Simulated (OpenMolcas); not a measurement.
# Pd⁵⁺ among point charges: CASSCF and CASPT2 levels and susceptibility

How does a field of 8 point charges split the states of Pd⁵⁺, and what χT follows?

Program: OpenMolcas 26.06. Level of theory: state-averaged CASSCF and CASPT2, spin-orbit coupling by RASSI with atomic mean-field integrals. These are calculated values, not measurements, unless marked.

### 1 What is computed

```
Species                           : Pd⁵⁺ (palladium, Z = 46, 41 electrons)
Basis                             : ANO-RCC-VTZP [7s6p4d2f1g], 68 functions
Scalar Hamiltonian                : DKH2, point nucleus
Inactive shells                   : 1s 2s 2p 3s 3p 3d 4s 4p
Active space                      : 5 electrons in 5 orbitals (4d)
Some configurations of this space : 4d5
Orbitals                          : optimised for each spin and parity, averaged over all roots
```

The outer shells:

4d5
```
4d [↑ ][↑ ][↑ ][↑ ][↑ ]
```

The ion sits among 8 point charges of -1 e arranged as a cube (Oh), 1.8 Å from the ion.

Each step is its own input file, run in one work folder so that later steps find the files of earlier ones. Labels, J, g values, rates, χT and fits are worked out afterwards by a script from the matrices that RASSI stores. The input lists half of the charges; inversion (Group=XYZ) makes the rest.

### 2 GATEWAY and SEWARD: basis and integrals

File a.inp:

```
&GATEWAY
Coord
1

Pd 0.0 0.0 0.0
Basis=ANO-RCC-VTZP
Group=XYZ
NoMove
AngMom=0.0 0.0 0.0
AMFI
XField
4 Angstrom 0
1.039230 1.039230 1.039230 -1.000000
1.039230 1.039230 -1.039230 -1.000000
1.039230 -1.039230 1.039230 -1.000000
1.039230 -1.039230 -1.039230 -1.000000
&SEWARD
```

The program printed:

```text
Basis set label: PD.ANO-RCC...7S6P4D2F1G.

      Electronic valence basis set:
      ------------------
      Associated Effective Charge  46.000000 au
      Associated Actual Charge     46.000000 au
      Nuclear Model: Point charge

      Shell  nPrim  nBasis  Cartesian Spherical Contaminant
         s      21       7        X
         p      18       6        X
         d      13       4                 X
         f       6       2                 X
         g       4       1                 X
                  Relativistic Douglas-Kroll-Hess integrals:
                    - DKH order of Hamiltonian: 2
                    - DKH order of Properties : 0
                  Atomic mean-field integrals
```

### 3 Reference wave functions, sextets of even parity, 1 root

File a.inp:

```
&RASSCF
FileOrb=start.orb
Symmetry=1
Spin=6
nActEl=5 0 0
Inactive=9 9
Ras2=5 0
CIRoot=1 1 1
SDav=1
CIMx=300
Iter=120 100
PrWF=0.3
OrbListing=Nothing
MaxOrb=0
>>> COPY $Project.JobIph JOB001
```

start.orb holds the contracted functions of the basis, ordered by shell, or the orbitals of the step before.

The program printed (excerpt; [...] marks lines left out):

```text
[...]
      Number of active orbitals                  5
[...]
      Spin quantum number                      2.5
[...]
      Active orbitals                            5   0
[...]
      Number of CSFs                             1
      Number of root(s) required                 1
[...]
      Convergence after  8 iterations
[...]
      Natural orbitals and occupation numbers for root  1
      sym 1:   1.000000   1.000000   1.000000   1.000000   1.000000
::    RASSCF root number  1 Total energy:  -5047.70122885
```

### 4 Reference wave functions, quartets of even parity, 24 roots

File a.inp:

```
&RASSCF
FileOrb=start.orb
Symmetry=1
Spin=4
nActEl=5 0 0
Inactive=9 9
Ras2=5 0
CIRoot=24 24 1
SDav=24
CIMx=300
Iter=120 100
PrWF=0.3
OrbListing=Nothing
MaxOrb=0
>>> COPY $Project.JobIph JOB002
```

The program printed (excerpt; [...] marks lines left out):

```text
[...]
      Number of active orbitals                  5
[...]
      Spin quantum number                      1.5
[...]
      Active orbitals                            5   0
[...]
      Number of CSFs                            24
      Number of root(s) required                24
[...]
      Convergence after  7 iterations
[...]
      Natural orbitals and occupation numbers for root  1
      sym 1:   0.883849   0.988772   1.120866   0.389598   1.616914
      Natural orbitals and occupation numbers for root  2
      sym 1:   0.760555   0.504563   1.501183   0.996312   1.237386
      Natural orbitals and occupation numbers for root  3
      sym 1:   0.807925   0.466121   1.547480   0.987605   1.190869
::    RASSCF root number  1 Total energy:  -5047.55874252
::    RASSCF root number  2 Total energy:  -5047.55874252
::    RASSCF root number  3 Total energy:  -5047.55874252
[...]
::    RASSCF root number 21 Total energy:  -5047.45144720
::    RASSCF root number 22 Total energy:  -5047.44877295
::    RASSCF root number 23 Total energy:  -5047.44877295
::    RASSCF root number 24 Total energy:  -5047.44877295
```

### 5 Reference wave functions, doublets of even parity, 75 roots

File a.inp:

```
&RASSCF
FileOrb=start.orb
Symmetry=1
Spin=2
nActEl=5 0 0
Inactive=9 9
Ras2=5 0
CIRoot=75 75 1
SDav=75
CIMx=300
Iter=120 100
PrWF=0.3
OrbListing=Nothing
MaxOrb=0
>>> COPY $Project.JobIph JOB003
```

The program printed (excerpt; [...] marks lines left out):

```text
[...]
      Number of active orbitals                  5
[...]
      Spin quantum number                      0.5
[...]
      Active orbitals                            5   0
[...]
      Number of CSFs                            75
      Number of root(s) required                75
[...]
      Convergence after  7 iterations
[...]
      Natural orbitals and occupation numbers for root  1
      sym 1:   0.384418   0.389121   1.622739   0.994395   1.609327
      Natural orbitals and occupation numbers for root  2
      sym 1:   0.387247   0.406803   1.622465   0.980772   1.602713
      Natural orbitals and occupation numbers for root  3
      sym 1:   0.395475   0.410042   1.587220   0.974122   1.633141
::    RASSCF root number  1 Total energy:  -5047.49633200
::    RASSCF root number  2 Total energy:  -5047.49633200
::    RASSCF root number  3 Total energy:  -5047.49633200
[...]
::    RASSCF root number 27 Total energy:  -5047.43896403
::    RASSCF root number 28 Total energy:  -5047.43896403
::    RASSCF root number 29 Total energy:  -5047.43805871
::    RASSCF root number 30 Total energy:  -5047.43805871
```

### 6 State interaction with spin-orbit coupling

File a.inp:

```
&RASSI
NrOfJobIphs=3 1 24 75
1
1 2 3 4 5 6 7 8 9 10 11 12 13 14 15 16 17 18 19 20 21 22 23 24
1 2 3 4 5 6 7 8 9 10 11 12 13 14 15 16 17 18 19 20 21 22 23 24 25 26 27
28 29 30 31 32 33 34 35 36 37 38 39 40 41 42 43 44 45 46 47 48 49 50 51
52 53 54 55 56 57 58 59 60 61 62 63 64 65 66 67 68 69 70 71 72 73 74 75
IphNames
JOB001
JOB002
JOB003
EJob
SpinOrbit
DIPRint=1.0
SOCoupling=1000.0
Subsets=2
Property=9
'ANGMOM' 1 'ANGMOM' 2 'ANGMOM' 3 'MLTPL  1' 1 'MLTPL  1' 2 'MLTPL  1' 3
'AMFI' 1 'AMFI' 2 'AMFI' 3
SOProperty=3
'ANGMOM' 1 'ANGMOM' 2 'ANGMOM' 3
```

The program printed (excerpt; [...] marks lines left out):

```text
SPIN-FREE ENERGIES:
  (Shifted by EMIN (a.u.) =      -5047.7012288534)
 SF State       Relative EMIN(au)   Rel lowest level(eV)    D:o, cm**(-1)      L_eff
     1             0.0000000000        0.0000000000              0.0000         0.0
     2             0.1424863363        3.8772507330          31272.1361         3.6
     3             0.1424863363        3.8772507330          31272.1361         3.6
     4             0.1424863363        3.8772507330          31272.1361         3.6
     5             0.1492248620        4.0606153584          32751.0716         4.0
     6             0.1492248620        4.0606153584          32751.0716         4.0
     7             0.1492248620        4.0606153584          32751.0716         4.0
     8             0.1496529683        4.0722647228          32845.0300         4.0
     9             0.1496529683        4.0722647228          32845.0300         4.0
    10             0.1496880726        4.0732199600          32852.7346         4.0
[...]
Eigenvalues of complex Hamiltonian:
   -----------------------------------
  (Shifted by EMIN (a.u.) =      -5047.7012288534)
 SO State       Relative EMIN(au)   Rel lowest level(eV)    D:o, cm**(-1)     J-value
     1            -0.0023485014        0.0000000000              0.0000         1.9
     2            -0.0023485014        0.0000000000              0.0000         2.0
     3            -0.0023485014        0.0000000000              0.0000         1.6
     4            -0.0023485014        0.0000000000              0.0000         2.4
     5            -0.0023478358        0.0000181132              0.1461         2.0
     6            -0.0023478358        0.0000181132              0.1461         2.0
     7             0.1375735703        3.8074735388          30709.3451         2.4
     8             0.1375735703        3.8074735388          30709.3451         2.5
     9             0.1375735703        3.8074735388          30709.3451         3.0
    10             0.1375735703        3.8074735388          30709.3451         2.8
    11             0.1394496884        3.8585253123          31121.1054         3.3
[...]
```

Time for these steps: 19 s (1 thread, shared host).

Spin-free states, with their symmetry labels:

| state | degeneracy | E (cm-1) | free-ion L (%) |
| --- | --- | --- | --- |
| 6A1 | 1 | 0 | S (100) |
| 4T1 | 3 | 31272 | G (83) |
| 4T2 | 3 | 32751 | G (99) |
| 4E | 2 | 32845 | G (100) |
| 4A1 | 1 | 32853 | G (100) |
| 4T1 | 3 | 39936 | P (83) |
| 4T2 | 3 | 40051 | D (97) |
| 4E | 2 | 40342 | D (100) |
| 2T2 | 3 | 44970 | I (78) |
| 2A2 | 1 | 46079 | I (88) |
| 2T1 | 3 | 46102 | I (91) |
| 2T2 | 3 | 46594 | I (92) |
| 2E | 2 | 46960 | I (98) |
| 2A1 | 1 | 47153 | I (100) |
| 2T2 | 3 | 51267 | D (56) |
| 2E | 2 | 52837 | D (85) |
| 2T1 | 3 | 54380 | F (81) |
| 4A2 | 1 | 54518 | F (100) |
| 4T1 | 3 | 54821 | F (99) |
| 4T2 | 3 | 55408 | F (96) |
| 2T2 | 3 | 55722 | F (39) |
| 2A2 | 1 | 55879 | F (88) |
| 2T1 | 3 | 57560 | H (78) |
| 2E | 2 | 57759 | G (54) |

With spin-orbit coupling:

```tsv
E (cm-1)	Degeneracy	Label	2S+1	g
0.0	4	Γ8	6	
0.1	2	Γ7	6	3.33 3.33 3.33
30709	4	Γ8	4	
31121	2	Γ7	4	2.50 2.50 2.50
31136	2	Γ6	4	2.38 2.38 2.38
31222	4	Γ8	4	
32481	2	Γ7	4	1.85 1.85 1.85
32502	4	Γ8	4	
32536	2	Γ6	4	1.59 1.59 1.59
32674	4	Γ8	4	
32857	4	Γ8	4	
32942	2	Γ6	4	3.49 3.49 3.49
32960	2	Γ7	4	1.68 1.68 1.68
33150	4	Γ8	4	
37117	2	Γ7	4	2.18 2.18 2.18
37309	4	Γ8	4	
37819	4	Γ8	4	
38985	2	Γ6	4	1.64 1.64 1.64
39270	2	Γ7	4	4.00 4.00 4.00
40105	4	Γ8	4	
40523	2	Γ6	4	3.16 3.16 3.16
41799	2	Γ6	4	0.90 0.90 0.90
42365	4	Γ8	4	
42474	2	Γ7	4	2.43 2.43 2.43
```

The table of states holds 24 of 43 computed; the rest, higher up, is left out. Principal g values are given for doublets only; a zero marks a field direction without first-order Zeeman splitting.

Powder χT (cm³ K/mol): 4.36 at 2 K, 4.36 at 5 K, 4.36 at 10 K, 4.36 at 20 K, 4.36 at 50 K, 4.36 at 100 K, 4.36 at 150 K, 4.36 at 200 K, 4.36 at 250 K, 4.36 at 300 K.

A ligand-field fit to the states below 45000 cm-1 gives 10Dq = -3695 cm-1, B = 1071 cm-1 and C = 4434 cm-1 (C/B = 4.14), with a deviation of 57 cm-1.

Orbitals of the lowest block (energies include the constant potential of the surroundings):

| shell | space | energy (hartree) | mean occupation | ⟨r²⟩ (bohr²) |
| --- | --- | --- | --- | --- |
| 1s | inactive | -899.6290 | 2.000 | 0.00133 |
| 2s | inactive | -134.9700 | 2.000 | 0.0224 |
| 2p | inactive | -120.9021 | 6.000 | 0.0177 |
| 3s | inactive | -26.1327 | 2.000 | 0.163 |
| 3p | inactive | -21.3751 | 6.000 | 0.165 |
| 3d | inactive | -13.7959 | 10.000 | 0.151 |
| 4s | inactive | -4.3029 | 2.000 | 0.978 |
| 4p | inactive | -2.7863 | 6.000 | 1.15 |
| 4d | RAS2 |  | 5.000 | 1.71 |

(Part 1 of 2 ends here.)

Run times: of two timed runs behind this, the shorter took 9.6 s of wall time and the longer 19 s, on one thread (processor not recorded).
